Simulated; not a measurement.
# GaAs (singlet): from a generated start to a stationary point

Where does this start of GaAs (singlet) end when it is relaxed?

Computed with an electronic-structure code, Gaussian basis. Level: RKS PBE0/def2-TZVP.

**1. The system as given**

2 atoms, charge 0, spin multiplicity 1.

Atoms are counted from 1 here; the program's logs count them from 0.

Bond lengths: Ga1–As2 2.241 Å.

The start is set by covalent radii. Sticks and bond lists go by distance. No spin-orbit coupling is included. 

**2. Relaxation**

in.yaml

```yaml
crystal:
  periodic: [false, false, false]
  atoms:
    - {symbol: Ga, position_ang: [0.000000, 0.000000, 0.000000]}
    - {symbol: As, position_ang: [0.000000, 0.000000, 2.241300]}
basis:
  gaussian: {orbitals: def2-TZVP}
hamiltonian: {xc: pbe0}
relax: {f_tol: 0.004, max_steps: 80}
```

On the command line:

```console
$ dft run in.yaml --threads 1 --pin off --events-out ev --progress --plain --max-ram 2176MiB
```

What it wrote:

```text
Functional definition: PBE0
  name "PBE0"
  cite "Adamo & Barone, J. Chem. Phys. 110, 6158 (1999) doi:10.1063/1.478522"
  cite "Perdew, Burke & Ernzerhof, Phys. Rev. Lett. 77, 3865 (1996) doi:10.1103/PhysRevLett.77.3865"
  parent pbe
  parameter a = 0.25
  parameter kappa = 0.804
  parameter beta = 0.06672455060314922
  exchange = (1 - a)*pbe_x(kappa = kappa, mu = beta*pi^2/3) + a*exact_x
  correlation = pbe_c(beta = beta)
836 factors; their error is unknown
mean field evaluation 1: about -113198.9826 eV, gradient 3.2e1 eV
mean field evaluation 2: about -113163.2555 eV, gradient 9.6e1 eV
mean field evaluation 4: about -113202.1398 eV, gradient 7.5e0 eV
mean field evaluation 8: about -113202.3458 eV, gradient 1.3e-1 eV
mean field evaluation 16: about -113202.7871 eV, gradient 1.3e-5 eV
mean field evaluation 32: about -113202.7880 eV, gradient 1.9e-5 eV
mean field evaluation 64: about -113202.6396 eV, gradient 3.1e0 eV
mean field -113202.78803434 eV, -4160.1257286563 hartree, gradient 7.5e-8 eV, S^2 0.000000; 8 other end points of the search recorded, 0 dependent functions left out
the calculation of the forces begins
reference -113202.78805310 eV, -4160.1257293459 hartree; 32, 32 occupied and 64, 64 virtual orbitals, 836 factors
relax step   1: F+E_penalty+E_count = -113202.78803434 eV  Δ(F+E_penalty+E_count) = +0.000e0 eV  max|allowed force component| = 7.469e-1 eV/Å  Δτ_max = 0.0000 Å  (227 SCF iters, accepted)
these checks for a lower state are left out or cut short: starts, cluster_reference, orbital_swaps, neighbouring_geometries, increment
836 factors; their error is unknown
mean field -113202.81661640 eV, -4160.1267790275 hartree, gradient 5.4e-6 eV, S^2 0.000000; 0 other end points of the search recorded, 0 dependent functions left out
the calculation of the forces begins
reference -113202.81663508 eV, -4160.1267797140 hartree; 32, 32 occupied and 64, 64 virtual orbitals, 836 factors
relax step   2: F+E_penalty+E_count = -113202.81661640 eV  Δ(F+E_penalty+E_count) = -2.858e-2 eV  max|allowed force component| = 3.269e-1 eV/Å  Δτ_max = 0.0235 Å  (61 SCF iters, accepted)
these checks for a lower state are left out or cut short: starts, cluster_reference, orbital_swaps, neighbouring_geometries, increment
836 factors; their error is unknown
mean field evaluation 96: about -113202.8200 eV, gradient 4.1e-1 eV
mean field -113202.82011475 eV, -4160.1269075896 hartree, gradient 4.2e-6 eV, S^2 0.000000; 0 other end points of the search recorded, 0 dependent functions left out
the calculation of the forces begins
reference -113202.82013339 eV, -4160.1269082746 hartree; 32, 32 occupied and 64, 64 virtual orbitals, 836 factors
relax step   3: F+E_penalty+E_count = -113202.82011475 eV  Δ(F+E_penalty+E_count) = -3.498e-3 eV  max|allowed force component| = 8.564e-2 eV/Å  Δτ_max = 0.0140 Å  (49 SCF iters, accepted)
these checks for a lower state are left out or cut short: starts, cluster_reference, orbital_swaps, neighbouring_geometries, increment
836 factors; their error is unknown
mean field -113202.82034835 eV, -4160.1269161743 hartree, gradient 2.8e-6 eV, S^2 0.000000; 0 other end points of the search recorded, 0 dependent functions left out
the calculation of the forces begins
reference -113202.82036700 eV, -4160.1269168595 hartree; 32, 32 occupied and 64, 64 virtual orbitals, 836 factors
relax step   4: F+E_penalty+E_count = -113202.82034835 eV  Δ(F+E_penalty+E_count) = -2.336e-4 eV  max|allowed force component| = 6.250e-3 eV/Å  Δτ_max = 0.0026 Å  (51 SCF iters, accepted)
these checks for a lower state are left out or cut short: starts, cluster_reference, orbital_swaps, neighbouring_geometries, increment
836 factors; their error is unknown
mean field evaluation 128: about -113202.8203 eV, gradient 1.9e-5 eV
mean field -113202.82034960 eV, -4160.1269162204 hartree, gradient 2.8e-6 eV, S^2 0.000000; 0 other end points of the search recorded, 0 dependent functions left out
the calculation of the forces begins
reference -113202.82036825 eV, -4160.1269169057 hartree; 32, 32 occupied and 64, 64 virtual orbitals, 836 factors
relax step   5: F+E_penalty+E_count = -113202.82034960 eV  Δ(F+E_penalty+E_count) = -1.255e-6 eV  max|allowed force component| = 6.907e-4 eV/Å  Δτ_max = 0.0002 Å  (52 SCF iters, accepted)
836 factors; their error is unknown
mean field evaluation 160: about -113202.8203 eV, gradient 1.8e-3 eV
mean field -113202.82034960 eV, -4160.1269162204 hartree, gradient 2.8e-6 eV, S^2 0.000000; 5 other end points of the search recorded, 0 dependent functions left out
the calculation of the forces begins
reference -113202.82036825 eV, -4160.1269169057 hartree; 32, 32 occupied and 64, 64 virtual orbitals, 836 factors
Total energy: -113202.82036825 eV, -4160.1269169057 hartree
Atom 0 at     0.000000     0.000000     0.034710 Å, force     0.000000    -0.000000     0.000691 eV/Å
Atom 1 at    -0.000000    -0.000000     2.206590 Å, force     0.000000    -0.000000    -0.000691 eV/Å
Dipole moment:     0.000000    -0.000000    -0.622069 e Å
```

Run time: 42 s. Hardware: 1 thread of Arm Neoverse V2, shared host; peak memory 0.26 GiB.

The steps of the relaxation:

```
step  energy from step 1 (eV)  largest force component (eV/Å)
   1                   0.0000                          0.7469
   2                  -0.0286                          0.3269
   3                  -0.0321                          0.0856
   4                  -0.0323                          0.0063
   5                  -0.0323                          0.0007
```

The bond:

```
   bond  before (Å)  after (Å)  change (Å)
Ga1–As2       2.241      2.172      -0.069
```

Mulliken charges at the end point, from the report:

```
atom  value (e)
 Ga1       0.17
 As2      -0.17
```

At the end: Bond lengths: Ga1–As2 2.172 Å.

**3. Summary of results**

| quantity | value |
| --- | --- |
| steps | 5 |
| energy gained | 0.032 eV |
| shift from the start (rms) | 0.035 Å |
| total energy | -113202.8204 eV |
| dipole moment | 2.99 D |

The bonds of the start are those of the end. Ga1–As2 went from 2.241 to 2.172 Å. 
